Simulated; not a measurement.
# ClFHO2Ta: one molecule under many settings

Aim: run ClFHO2Ta under a spread of inputs, and see what each costs and gives.

Program: an electronic-structure code, Gaussian basis. Level of theory: the settings change from run to run. These are calculated values, not measurements.

## 1. The relaxed structure

An earlier PBE0-D4 in a triple-zeta def2 set relaxation fixed the geometry. Ta takes a core potential in def2 sets; no spin-orbit term is included.

6 atoms, charge 0, spin multiplicity 1.

Atoms are counted from 1 here; the program's logs count them from 0.

Bond lengths: O1–Ta2 1.709 Å, Ta2–O3 1.890 Å, Ta2–F4 1.873 Å, Ta2–Cl5 2.301 Å, O3–H6 0.959 Å. Angles: O1–Ta2–O3 105.5°, O1–Ta2–F4 108.7°, O1–Ta2–Cl5 109.4°, O3–Ta2–F4 111.2°, O3–Ta2–Cl5 111.3°, F4–Ta2–Cl5 110.5°, Ta2–O3–H6 131.7°.

Geometry (Å):

```
O    -1.8333   -0.3816    0.6691
Ta   -0.3985    0.0062   -0.1739
O     1.0149   -0.5293    0.9607
F    -0.3728   -0.9478   -1.7851
Cl   -0.3350    2.2713   -0.5754
H     1.9669   -0.4829    0.8583
```

## 2. wB97X/x2c-TZVPPall

This run has multiplicity 3, relativity set to scalar.

in.yaml reads:

```yaml
crystal:
  periodic: [false, false, false]
  atoms:
    - {symbol: O, position_ang: [-1.833346, -0.381557, 0.669144]}
    - {symbol: Ta, position_ang: [-0.398517, 0.006233, -0.173889]}
    - {symbol: O, position_ang: [1.014884, -0.529296, 0.960738]}
    - {symbol: F, position_ang: [-0.372773, -0.947769, -1.785092]}
    - {symbol: Cl, position_ang: [-0.335036, 2.271306, -0.575362]}
    - {symbol: H, position_ang: [1.966888, -0.482918, 0.858261]}
basis:
  gaussian: {orbitals: x2c-TZVPPall}
magnetization: {spin_polarized: true, initial_magnetization: 2}
hamiltonian: {xc: {name: wB97X}, pseudopotentials: {relativity: scalar}}
output: {forces: true}
```

Started as:

```bash
dft run in.yaml --threads 4 --pin off --events-out ev --progress --plain --max-ram 10444MiB
```

What it wrote:

```text
Functional definition: wB97X
  name "wB97X"
  cite "Chai & Head-Gordon, J. Chem. Phys. 128, 084106 (2008) doi:10.1063/1.2834918"
  cite "Becke, J. Chem. Phys. 107, 8554 (1997) doi:10.1063/1.475007"
  parameter omega = 0.3/bohr
  parameter cx = 0.157706
  parameter cx1 = 0.726479
  parameter cx2 = 1.04760
  parameter cx3 = -5.70635
  parameter cx4 = 13.2794
  parameter css1 = -4.33879
  parameter css2 = 18.2308
  parameter css3 = -31.7430
  parameter css4 = 17.2901
  parameter cos1 = 2.37031
  parameter cos2 = -11.3995
  parameter cos3 = 6.58405
  parameter cos4 = -3.78132
  # The coefficients of nought are those of the uniform gas.
  exchange = spin_sum(e_x_unif_sr(omega)*poly(b97_u_x, 1 - cx, cx1, cx2, cx3, cx4)) + cx*exact_x_sr(omega)
      + exact_x_lr(omega)
  correlation = spin_sum(e_c_pw_same_spin*poly(b97_u_same, 1, css1, css2, css3, css4))
      + integral(e_c_pw_opposite_spin*poly(b97_u_opposite, 1, cos1, cos2, cos3, cos4))
1742 factors; their error is unknown
242 factors; integrals over basis functions are off by at most 1.1e-4 eV
mean field evaluation 1: about -444092.4407 eV, gradient 7.2e1 eV
mean field evaluation 2: about -443990.9924 eV, gradient 1.9e2 eV
mean field evaluation 4: about -444109.4304 eV, gradient 1.7e1 eV
mean field evaluation 8: about -444110.7925 eV, gradient 3.0e0 eV
mean field evaluation 16: about -444112.6552 eV, gradient 5.1e0 eV
mean field evaluation 32: about -444113.0882 eV, gradient 2.5e-1 eV
mean field -444113.15143321 eV, -16320.8572844646 hartree, gradient 6.7e-6 eV, S^2 2.006945; 6 other end points of the search recorded, 0 dependent functions left out
the calculation of the forces begins
reference -444113.15138080 eV, -16320.8572825385 hartree; 59, 57 occupied and 187, 189 virtual orbitals, 1742 factors
Total energy: -444113.15138080 eV, -16320.8572825385 hartree
Relativity: scalar
Atom 0 at    -1.833346    -0.381557     0.669144 Å, force    -8.423441    -1.959990     4.558208 eV/Å
Atom 1 at    -0.398517     0.006233    -0.173889 Å, force     7.901910     2.234062    -3.339532 eV/Å
Atom 2 at     1.014884    -0.529296     0.960738 Å, force     0.440194    -0.112835    -0.312572 eV/Å
Atom 3 at    -0.372773    -0.947769    -1.785092 Å, force     0.058302    -0.619674    -1.014656 eV/Å
Atom 4 at    -0.335036     2.271306    -0.575362 Å, force    -0.095079     0.442747    -0.093728 eV/Å
Atom 5 at     1.966888    -0.482918     0.858261 Å, force     0.118113     0.015690     0.202279 eV/Å
Dipole moment:     0.321803    -0.205367     0.252617 e Å
```

Wall time 78 s (4 threads of Intel Xeon Platinum 8488C, shared host); peak memory 2.7 GiB.

Largest force 9.776 eV/Å, dipole 2.20 D, ⟨S²⟩ 2.007.

## 3. revPBE0/def2-TZVP

Set apart from the defaults: a grid of angular degree 47, D4 dispersion.

Changes to in.yaml since step 2:

```diff
@@ -10,5 +10,4 @@
 basis:
-  gaussian: {orbitals: x2c-TZVPPall}
-magnetization: {spin_polarized: true, initial_magnetization: 2}
-hamiltonian: {xc: {name: wB97X}, pseudopotentials: {relativity: scalar}}
+  gaussian: {orbitals: def2-TZVP, final_grid: {core_spheres: 20, valence_spheres: 16, degree: 47}}
+hamiltonian: {xc: {name: revPBE0}, dispersion: d4}
 output: {forces: true}
```

Launched as before.

What it wrote:

```text
Functional definition: revPBE0
  name "revPBE0"
  cite "Zhang & Yang, Phys. Rev. Lett. 80, 890 (1998) doi:10.1103/PhysRevLett.80.890"
  cite "Adamo & Barone, J. Chem. Phys. 110, 6158 (1999) doi:10.1063/1.478522"
  cite "Perdew, Burke & Ernzerhof, Phys. Rev. Lett. 77, 3865 (1996) doi:10.1103/PhysRevLett.77.3865"
  parameter a = 0.25
  parameter kappa = 1.245
  parameter beta = 0.06672455060314922
  exchange = (1 - a)*pbe_x(kappa = kappa, mu = beta*pi^2/3) + a*exact_x
  correlation = pbe_c(beta = beta)
1178 factors; their error is unknown
mean field evaluation 1: about -20892.4097 eV, gradient 9.4e1 eV
mean field evaluation 2: about -20730.3639 eV, gradient 2.9e2 eV
mean field evaluation 4: about -20905.0348 eV, gradient 3.4e1 eV
mean field evaluation 8: about -20906.9200 eV, gradient 4.2e-1 eV
mean field evaluation 16: about -20906.9841 eV, gradient 3.0e-3 eV
mean field -20906.98411252 eV, -768.3174948722 hartree, gradient 6.8e-5 eV, S^2 0.000000; 0 other end points of the search recorded, 0 dependent functions left out
the calculation of the forces begins
reference -20906.98415133 eV, -768.3174962987 hartree; 28, 28 occupied and 148, 148 virtual orbitals, 1178 factors
Total energy: -20907.31144117 eV, -768.3295239785 hartree
Atom 0 at    -1.833346    -0.381557     0.669144 Å, force    -0.054470    -0.010313     0.032165 eV/Å
Atom 1 at    -0.398517     0.006233    -0.173889 Å, force    -0.022808     0.017225     0.013953 eV/Å
Atom 2 at     1.014884    -0.529296     0.960738 Å, force     0.089377    -0.027974     0.067426 eV/Å
Atom 3 at    -0.372773    -0.947769    -1.785092 Å, force     0.004329    -0.054057    -0.094642 eV/Å
Atom 4 at    -0.335036     2.271306    -0.575362 Å, force     0.001873     0.073517    -0.011673 eV/Å
Atom 5 at     1.966888    -0.482918     0.858261 Å, force    -0.018301     0.001603    -0.007229 eV/Å
Dipole moment:     0.742242     0.061727    -0.101651 e Å
```

It took 2.4 s on 4 threads of Intel Xeon Platinum 8488C, shared host; peak memory 0.46 GiB.

Largest force 0.115 eV/Å, dipole 3.61 D.

## 4. r2SCANh/def2-mTZVP

Set apart from the defaults: charge -1, multiplicity 2, D4 dispersion.

Changes to in.yaml since step 3:

```diff
@@ -10,4 +10,6 @@
 basis:
-  gaussian: {orbitals: def2-TZVP, final_grid: {core_spheres: 20, valence_spheres: 16, degree: 47}}
-hamiltonian: {xc: {name: revPBE0}, dispersion: d4}
+  gaussian: {orbitals: def2-mTZVP}
+total_charge: -1
+magnetization: {spin_polarized: true, initial_magnetization: 1}
+hamiltonian: {xc: {name: r2SCANh}, dispersion: d4}
 output: {forces: true}
```

Same command.

What it wrote:

```text
Functional definition: r2SCANh
  name "r2SCANh"
  cite "Bursch, Neugebauer, Ehlert & Grimme, J. Chem. Phys. 156, 134105 (2022) doi:10.1063/5.0086040"
  cite "Furness, Kaplan, Ning, Perdew & Sun, J. Phys. Chem. Lett. 11, 8208 (2020) doi:10.1021/acs.jpclett.0c02405"
  cite "Furness, Kaplan, Ning, Perdew & Sun, J. Phys. Chem. Lett. 11, 9248 (2020) doi:10.1021/acs.jpclett.0c03077"
  parent r2scan
  parameter a = 0.1
  parameter k0 = 0.174
  parameter k1 = 0.065
  parameter a1 = 4.9479
  exchange = (1 - a)*r2scan_x(k0 = k0, k1 = k1, a1 = a1) + a*exact_x
  correlation = r2scan_c
1057 factors; their error is unknown
mean field evaluation 1: about -20897.6458 eV, gradient 4.9e1 eV
mean field evaluation 2: about -20726.0868 eV, gradient 2.1e2 eV
mean field evaluation 4: about -20905.5167 eV, gradient 2.0e1 eV
mean field evaluation 8: about -20907.0373 eV, gradient 6.8e-1 eV
mean field evaluation 16: about -20907.0779 eV, gradient 1.0e-2 eV
mean field evaluation 32: about -20907.0780 eV, gradient 2.8e-5 eV
mean field -20907.07795148 eV, -768.3209433904 hartree, gradient 2.8e-5 eV, S^2 0.754205; 5 other end points of the search recorded, 0 dependent functions left out
the calculation of the forces begins
reference -20907.07796792 eV, -768.3209439945 hartree; 29, 28 occupied and 99, 100 virtual orbitals, 1057 factors
Total energy: -20907.11955280 eV, -768.3224722108 hartree
Atom 0 at    -1.833346    -0.381557     0.669144 Å, force    -2.680839    -0.361214     1.070360 eV/Å
Atom 1 at    -0.398517     0.006233    -0.173889 Å, force    -0.175633     0.281444     0.707158 eV/Å
Atom 2 at     1.014884    -0.529296     0.960738 Å, force     1.114771    -0.719731     0.901113 eV/Å
Atom 3 at    -0.372773    -0.947769    -1.785092 Å, force     0.324402    -1.737225    -2.440142 eV/Å
Atom 4 at    -0.335036     2.271306    -0.575362 Å, force     0.215765     2.355662    -0.227969 eV/Å
Atom 5 at     1.966888    -0.482918     0.858261 Å, force     1.201534     0.181066    -0.010520 eV/Å
Dipole moment:     0.625508    -0.103658    -0.088830 e Å
```

Run time: 7 s. Hardware: 4 threads of Intel Xeon Platinum 8488C, shared host; peak memory 0.5 GiB.

Largest force 3.013 eV/Å, ⟨S²⟩ 0.754.

## 5. B3LYP5/def2-TZVPD

Changes to in.yaml since step 4:

```diff
@@ -10,6 +10,4 @@
 basis:
-  gaussian: {orbitals: def2-mTZVP}
-total_charge: -1
-magnetization: {spin_polarized: true, initial_magnetization: 1}
-hamiltonian: {xc: {name: r2SCANh}, dispersion: d4}
+  gaussian: {orbitals: def2-TZVPD}
+hamiltonian: {xc: {name: B3LYP5}}
 output: {forces: true}
```

Launched as before.

What it wrote:

```text
Functional definition: B3LYP5
  name "B3LYP5"
  cite "Stephens, Devlin, Chabalowski & Frisch, J. Phys. Chem. 98, 11623 (1994) doi:10.1021/j100096a001"
  cite "Becke, Phys. Rev. A 38, 3098 (1988) doi:10.1103/PhysRevA.38.3098"
  cite "Lee, Yang & Parr, Phys. Rev. B 37, 785 (1988) doi:10.1103/PhysRevB.37.785"
  cite "Vosko, Wilk & Nusair, Can. J. Phys. 58, 1200 (1980) doi:10.1139/p80-159"
  parameter a0 = 0.2
  parameter ax = 0.72
  parameter ac = 0.81
  exchange = (1 - a0 - ax)*slater_x + ax*b88_x + a0*exact_x
  correlation = (1 - ac)*vwn5_c + ac*lyp_c
1311 factors; their error is unknown
mean field evaluation 1: about -20890.2968 eV, gradient 1.0e2 eV
mean field evaluation 2: about -20675.5989 eV, gradient 3.1e2 eV
mean field evaluation 4: about -20904.6055 eV, gradient 4.4e1 eV
mean field evaluation 8: about -20907.6181 eV, gradient 7.3e-1 eV
mean field evaluation 16: about -20907.6656 eV, gradient 1.8e-4 eV
mean field -20907.66559677 eV, -768.3425389567 hartree, gradient 4.2e-5 eV, S^2 0.000000; 0 other end points of the search recorded, 0 dependent functions left out
the calculation of the forces begins
reference -20907.66590253 eV, -768.3425501932 hartree; 28, 28 occupied and 190, 190 virtual orbitals, 1311 factors
Total energy: -20907.66590253 eV, -768.3425501932 hartree
Atom 0 at    -1.833346    -0.381557     0.669144 Å, force    -0.651326    -0.181669     0.389307 eV/Å
Atom 1 at    -0.398517     0.006233    -0.173889 Å, force     0.265130     0.202836    -0.210991 eV/Å
Atom 2 at     1.014884    -0.529296     0.960738 Å, force     0.187831    -0.142344     0.297190 eV/Å
Atom 3 at    -0.372773    -0.947769    -1.785092 Å, force     0.003372    -0.235727    -0.407177 eV/Å
Atom 4 at    -0.335036     2.271306    -0.575362 Å, force     0.005763     0.359856    -0.070482 eV/Å
Atom 5 at     1.966888    -0.482918     0.858261 Å, force     0.189229    -0.002953     0.002153 eV/Å
Dipole moment:     0.728128     0.071064    -0.097111 e Å
```

Run time: 2.9 s. Hardware: 4 threads of Intel Xeon Platinum 8488C, shared host; peak memory 0.61 GiB.

Largest force 0.780 eV/Å, dipole 3.54 D.

(Continued in part 2 of 2.)
